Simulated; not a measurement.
# SrGaSnH: stress in a strained cell

Aim: deform SrGaSnH (zz strain of -1 %) and compute stress, forces and field gradients with LAPW, PAW and all-electron datasets made for the crystal.

Computed with an electronic-structure code (DFT LDA, scalar-relativistic, unless a step's input says otherwise).

## (1) The starting structure

Symmetry: P3m1, No. 156, trigonal system. Conventional cell: a = 4.483 Å, b = 4.483 Å, c = 5.191 Å, α = 90.00°, β = 90.00°, γ = 120.00°. Around Sr (site symmetry 3m) lie 3 H at 2.61 Å. Ga (site symmetry 3m) is surrounded by 1 H at 1.74 Å. Sn (site symmetry 3m) has 3 Ga at 2.70 Å in its first shell of neighbours. H (site symmetry 3m) has 1 Ga at 1.74 Å and 3 Sr at 2.61 Å in its first shell of neighbours.

Coordinates:

```
CELL_PARAMETERS angstrom
4.48290 0.00000 0.00000
-2.24145 3.88231 0.00000
0.00000 0.00000 5.19120
ATOMIC_POSITIONS crystal
Sr 0.00000 0.00000 0.00000
Ga 0.66667 0.33333 0.60060
Sn 0.33333 0.66667 0.45210
H 0.66667 0.33333 0.93660
```

Atoms are numbered in the order of the input: Sr1, Ga2, Sn3, H4.

## (2) After the deformation

Space group P3m1 before, P3m1 after.

## (3) LAPW, all electrons

File input.yaml:

```yaml
crystal:
  lattice:
    - [4.4829020427, 0.0, 0.0]
    - [-2.2414510213, 3.8823070516, 0.0]
    - [0.0, 0.0, 5.139288]
  atoms:
    - { symbol: Sr, position: [0.0, 0.0, 0.0] }
    - { symbol: Ga, position: [0.6666666667, 0.3333333333, 0.6006] }
    - { symbol: Sn, position: [0.3333333333, 0.6666666667, 0.4521] }
    - { symbol: H, position: [0.6666666667, 0.3333333333, 0.9366] }
kpoints:
  mp_grid: { grid: [7, 7, 5] }
  band_path:
    path:
      - [0.0, 0.0, 0.0]
      - [0.5, 0.0, 0.0]
      - [0.3333333333, 0.3333333333, 0.0]
      - [0.0, 0.0, 0.0]
      - [0.0, 0.0, 0.5]
      - [0.5, 0.0, 0.5]
      - [0.3333333333, 0.3333333333, 0.5]
      - [0.0, 0.0, 0.5]
      - [0.5, 0.0, 0.5]
    npoints: 5
scf:
  occupations: { method: fermi_dirac, width: 0.03 }
hamiltonian:
  xc: lda
  pseudopotentials: { kind: all_electron, lapw: { basis_error: 0.001 } }
output:
  forces: true
  stress: true
  eigenvalues: true
```

Launch:

```
$ dft run input.yaml --threads 1 --pin off --max-ram 4096MiB --backend cpu --events-out ev --progress --plain --runs-dir out
```

Output (excerpt; [...] marks lines left out):

```text
[...]
Pseudopotentials: kind: all_electron
Pseudopotential: Sr, LAPW, valence charge 28, Koelling and Harmon's equation, gaussian nucleus
Pseudopotential: Ga, LAPW, valence charge 21, Koelling and Harmon's equation, gaussian nucleus
Pseudopotential: Sn, LAPW, valence charge 32, Koelling and Harmon's equation, gaussian nucleus
Pseudopotential: H, LAPW, valence charge 1, Koelling and Harmon's equation, gaussian nucleus
Functional definition: SPW92
[...]
Crystal: 4 atoms, lattice volume = 89.444 Å³
Basis set: ecut = 366.75882815609407 eV, 1415 PW (Γ), exchange–correlation at level 2
Bands: 50, of which v1, the nominal top of the filled ones, is band 41 counted from 1 (40 counted from 0)
Symmetry: 6 space group operations
Space group: P3m1 (ITA 156), of the structure as read, at distance tolerance 4.5e-5 Å
k-points: 32 of 245 (time reversal used)
[...]
SCF iter   1: F=—  HF=-307206.277581 eV  |F-HF|=—  |Δ(HF+E_count)|=         —  Δρ=3.07e-2  dr2=1.03e0  ethr=1.26e-3  ⟨swp⟩=2.0  Hψ=9752  notcnv=0
[...]
the basis was enlarged: its passes take 127.7 KiB over the memory plan, 1 of 1 planned eigensolver slots
[...]
SCF iter   9: F=-307205.832328 eV  HF=-307205.832328 eV  |F-HF|=1.94e-8  |Δ(HF+E_count)|=   2.22e-8  Δρ=4.28e-6  dr2=2.13e-8  ethr=3.93e-10  ⟨swp⟩=3.0  Hψ=4488  notcnv=0
[...]
NSCF: frozen V_eff on 41 k-points
SCF converged after 9 iterations
Free energy (F): -307205.832328 eV
[...]
E sigma→0 (E₀):  -307205.832324 eV
Entropy (-TS):   -0.000008 eV (-0.002 meV/atom)
Fermi energy:    10.232573 eV
[...]
--- Forces (eV/Å), atoms counted from 1 ---
  atom   1  Sr     0.00000000     0.00000000    -0.03241547
  atom   2  Ga    -0.00000000     0.00000000    -0.03816355
  atom   3  Sn     0.00000000     0.00000000     0.06378521
  atom   4  H     -0.00000000    -0.00000000     0.00677341
[...]
--- Stress (GPa, compression-positive) ---
       -4.009682      -0.000000       0.000000
       -0.000000      -4.009682       0.000000
        0.000000       0.000000      -3.011596
  P = ⅓ Tr σ = -3.6770 GPa (-36.770 kbar)
--- Band table (eV; the first three rows and the last of 32) ---
[...]
```

It took 2.3 min on 1 thread of Arm Neoverse V1, shared host; peak memory 0.52 GiB.

Read from it: pressure -3.68 GPa; gap 0.26 eV, direct at A; largest force 0.064 eV/Å.

## (4) Frozen-core PAW

File input.yaml:

```yaml
crystal:
  lattice:
    - [4.4829020427, 0.0, 0.0]
    - [-2.2414510213, 3.8823070516, 0.0]
    - [0.0, 0.0, 5.139288]
  atoms:
    - { symbol: Sr, position: [0.0, 0.0, 0.0] }
    - { symbol: Ga, position: [0.6666666667, 0.3333333333, 0.6006] }
    - { symbol: Sn, position: [0.3333333333, 0.6666666667, 0.4521] }
    - { symbol: H, position: [0.6666666667, 0.3333333333, 0.9366] }
kpoints:
  mp_grid: { grid: [7, 7, 5] }
scf:
  occupations: { method: fermi_dirac, width: 0.03 }
hamiltonian:
  xc: lda
  pseudopotentials: { kind: paw }
output:
  forces: true
  stress: true
  eigenvalues: true
  efg: { contact_densities: true }
  write_density: true
  write_potential: true
  elf: true
  volumetric_format: npy
```

Launch:

```
$ dft run input.yaml --threads 1 --pin off --max-ram 4096MiB --backend cpu --events-out ev --progress --plain --runs-dir out
```

Output (excerpt; [...] marks lines left out):

```text
Sr, Sn: output.efg is read without spin–orbit coupling, which moves field gradients at and beside such atoms by some per cent and up to a factor of two; PAW files take it under magnetization.noncollinear and magnetization.spin_orbit
[...]
Pseudopotentials: kind: paw
Pseudopotential: Sr, paw, valence charge 10, recommended cutoff 420 eV (normal)
Pseudopotential: Ga, paw, valence charge 13, recommended cutoff 420 eV (normal)
Pseudopotential: Sn, paw, valence charge 14, recommended cutoff 420 eV (normal)
Pseudopotential: H, paw, valence charge 1, recommended cutoff 420 eV (normal)
[... 1 set-up line as earlier in the session ...]
[...]
Crystal: 4 atoms, lattice volume = 89.444 Å³
Basis set: ecut = 420 eV, 1763 PW (Γ)
Bands: 23, of which v1, the nominal top of the filled ones, is band 19 counted from 1 (18 counted from 0)
[... 1 set-up line as earlier in the session ...]
[...]
--- Stress (GPa, compression-positive) ---
       -4.017271       0.000000       0.000000
        0.000000      -4.017271       0.000000
        0.000000       0.000000      -3.018091
  P = ⅓ Tr σ = -3.6842 GPa (-36.842 kbar)
--- PAW observables at the nuclei: V_zz in 10²¹ V/m², potentials from the cell's mean, atoms counted from 1 ---
  atom   1  Sr V_zz =    +2.637351   η = 0.0000   by run symmetry: allowed
            electrostatic potential = -5508.918264 V   contact ρ = 399265.363021 e/Å³
  atom   2  Ga V_zz =    +2.535767   η = 0.0000   by run symmetry: allowed
            electrostatic potential = -4131.478372 V   contact ρ = 186475.020715 e/Å³
  atom   3  Sn V_zz =   -11.290562   η = 0.0000   by run symmetry: allowed
            electrostatic potential = -8171.329038 V   contact ρ = 1231441.928136 e/Å³
  atom   4  H  V_zz =    +0.410201   η = 0.0000   by run symmetry: allowed
            electrostatic potential = -43.078478 V   contact ρ = 2.579064 e/Å³
--- Band table (eV; the first three rows and the last of 32) ---
[... band rows left out ...]
[...]
```

Run time: 14 s. Hardware: 1 thread of Arm Neoverse V1, shared host; peak memory 0.42 GiB.

Read from it: pressure -3.68 GPa; gap on the k mesh 0.47 eV (an odd mesh misses the zone boundary); largest force 0.064 eV/Å; Vzz Sr1 2.64 (η = 0.00), Ga2 2.54 (η = 0.00), Sn3 -11.29 (η = 0.00), H4 0.41 (η = 0.00) (10²¹ V/m²).

Density in a lattice plane of the grid's cell (edges 4.48 and 5.14 Å, at 0.333 of the third edge), which holds Ga and H.

Ten even steps from '0' (0.04 e/Å³) to '9' (39.86 e/Å³):
```
00000000000000000000
00000000000000000000
00000000000000000000
00000000000000000000
00000000000000000000
00000000000001000000
00000000000025410000
00000000000149820000
00000000000025410000
00000000000000000000
00000000000000000000
00000000000000000000
00000000000000000000
00000000000000000000
00000000000000000000
00000000000000000000
00000000000000000000
00000000000000000000
00000000000000000000
00000000000000000000
```
Columns run along the first of these edges and rows up along the second, over one cell in 20 and 20 even steps from the bottom left corner. Atoms in the plane (fractional): Ga at (0.67, 0.60), H at (0.67, 0.94).

ELF in the same plane.

Ten even steps from ' ' (0.02) to '@' (1.00):
```
    ......      ..==%%@@@@@@@@@@@@**::  
                ..==##@@@@@@@@@@@@**--  
                ..--**%%@@@@@@%%##++::..
..            ..::--======++++====--::..
::::........::::----::::::::::::::::--::
==------------==----::::..    ..::::----
======--==========--::..        ..::--==
++====--====++++==--::..  ....  ..::--==
++==------====++==--::..        ..::--++
====--------==++++--::::........::--==++
====--------========--::::::::::::--====
====--------========----::::::::----====
================------::::::::::::------
--============--::::..............::::--
::------------::::....            ....::
..................                    ..
                      ....::::....      
                    ::==**####++--..    
    ......        ..++%%@@@@@@@@##--..  
    ........      --##@@@@@@@@@@@@**::  
```
Columns run along the first of these edges and rows up along the second, over one cell in 20 and 20 even steps from the bottom left corner. Atoms in the plane (fractional): Ga at (0.67, 0.60), H at (0.67, 0.94).

Both are smooth fields of the valence electrons: close to the nuclei they are not physical.

The highest ELF values outside the cores: 1.00 at H; 0.77 beside Sn, off the lines to its neighbours, 1.5 Å from Sn; 0.61 on the Ga–Sn line, 1.3 Å from Ga.

## (5) Datasets made for this crystal

input.yaml, as its differences from that of step 4:

```diff
@@ -16,3 +16,3 @@
   xc: lda
-  pseudopotentials: { kind: paw }
+  pseudopotentials: { kind: all_electron, datasets: crystal }
 output:
@@ -22,5 +22 @@
   efg: { contact_densities: true }
-  write_density: true
-  write_potential: true
-  elf: true
-  volumetric_format: npy
```

Launch:

```
$ dft run input.yaml --threads 1 --pin off --max-ram 4096MiB --backend cpu --events-out ev --progress --plain --runs-dir out
```

Output (excerpt; [...] marks lines left out):

```text
[...]
Sr, Sn: output.efg is read without spin–orbit coupling, which moves field gradients at and beside such atoms by some per cent and up to a factor of two; PAW files take it under magnetization.noncollinear and magnetization.spin_orbit
[...]
[... 1 set-up line as earlier in the session ...]
Pseudopotential: Sr, paw, valence charge 10, recommended cutoff 360 eV (normal), Koelling and Harmon's equation, gaussian nucleus
Pseudopotential: Ga, paw, valence charge 13, recommended cutoff 360 eV (normal), Koelling and Harmon's equation, gaussian nucleus
Pseudopotential: Sn, paw, valence charge 14, recommended cutoff 360 eV (normal), Koelling and Harmon's equation, gaussian nucleus
Pseudopotential: H, paw, valence charge 1, recommended cutoff 360 eV (normal), Koelling and Harmon's equation, gaussian nucleus
[... 1 set-up line as earlier in the session ...]
[...]
Crystal: 4 atoms, lattice volume = 89.444 Å³
[...]
--- Stress (GPa, compression-positive) ---
       -4.010446      -0.000000       0.000000
        0.000000      -4.010446       0.000000
        0.000000       0.000000      -3.012188
  P = ⅓ Tr σ = -3.6777 GPa (-36.777 kbar)
--- PAW observables at the nuclei: V_zz in 10²¹ V/m², potentials from the cell's mean, atoms counted from 1 ---
  atom   1  Sr V_zz =    +2.609992   η = 0.0000   by run symmetry: allowed
            electrostatic potential = -5504.839613 V   contact ρ = 399327.591236 e/Å³
  atom   2  Ga V_zz =    +2.541363   η = 0.0000   by run symmetry: allowed
            electrostatic potential = -4128.063667 V   contact ρ = 186541.597442 e/Å³
  atom   3  Sn V_zz =   -11.252612   η = -0.0000   by run symmetry: allowed
            electrostatic potential = -8167.332989 V   contact ρ = 1231324.466517 e/Å³
  atom   4  H  V_zz =    +0.396406   η = 0.0000   by run symmetry: allowed
            electrostatic potential = -43.090560 V   contact ρ = 2.583475 e/Å³
--- Band table (eV; the first three rows and the last of 32) ---
[... band rows left out ...]
[...]
```

It took 30 s on 1 thread of Arm Neoverse V1, shared host; peak memory 0.78 GiB.

In short: pressure -3.68 GPa; gap on the k mesh 0.47 eV (an odd mesh misses the zone boundary); largest force 0.064 eV/Å; Vzz Sr1 2.61 (η = 0.00), Ga2 2.54 (η = 0.00), Sn3 -11.25 (η = 0.00), H4 0.40 (η = 0.00) (10²¹ V/m²).

## (6) Side by side

Stress (GPa, compression positive):

```tsv
method	xx	yy	zz	yz	xz	xy
LAPW	-4.01	-4.01	-3.01	0.00	0.00	0.00
PAW	-4.02	-4.02	-3.02	0.00	0.00	0.00
crystal datasets	-4.01	-4.01	-3.01	0.00	0.00	0.00
```

Forces (eV/Å):

```tsv
atom	LAPW x	LAPW y	LAPW z	PAW x	PAW y	PAW z	crystal datasets x	crystal datasets y	crystal datasets z
Sr1	0.000	0.000	-0.032	0.000	0.000	-0.032	0.000	0.000	-0.032
Ga2	0.000	0.000	-0.038	0.000	0.000	-0.038	0.000	0.000	-0.039
Sn3	0.000	0.000	0.064	0.000	0.000	0.064	0.000	0.000	0.064
H4	0.000	0.000	0.007	0.000	0.000	0.006	0.000	0.000	0.007
```

```
          method  pressure (GPa)  gap on the k mesh (eV)  largest force (eV/Å)  Vzz Sr1 (10²¹ V/m²)  Vzz Ga2 (10²¹ V/m²)  Vzz Sn3 (10²¹ V/m²)  SCF cycles, by the record's count
            LAPW           -3.68                    0.47                 0.064                    –                    –                    –                                  9
             PAW           -3.68                    0.47                 0.064                 2.64                 2.54               -11.29                                  7
crystal datasets           -3.68                    0.47                 0.064                 2.61                 2.54               -11.25                                  8
```

## (7) What came out

| quantity | value |
| --- | --- |
| pressure | LAPW -3.68, PAW -3.68, crystal datasets -3.68 GPa |
| largest shear or deviatoric stress (LAPW) | 0.67 GPa |

In words: The largest part of the stress beyond the pressure is 0.67 GPa in size, in the zz component; the atoms are carried along and not relaxed. No run of the undeformed cell stands beside it, so pressure and stress hold what the given cell had before the change, as far as its symmetry allows. PAW: stress within 0.01 GPa of LAPW, forces within 2 meV/Å. Crystal datasets: stress within 0.01 GPa of LAPW, forces within 1 meV/Å.
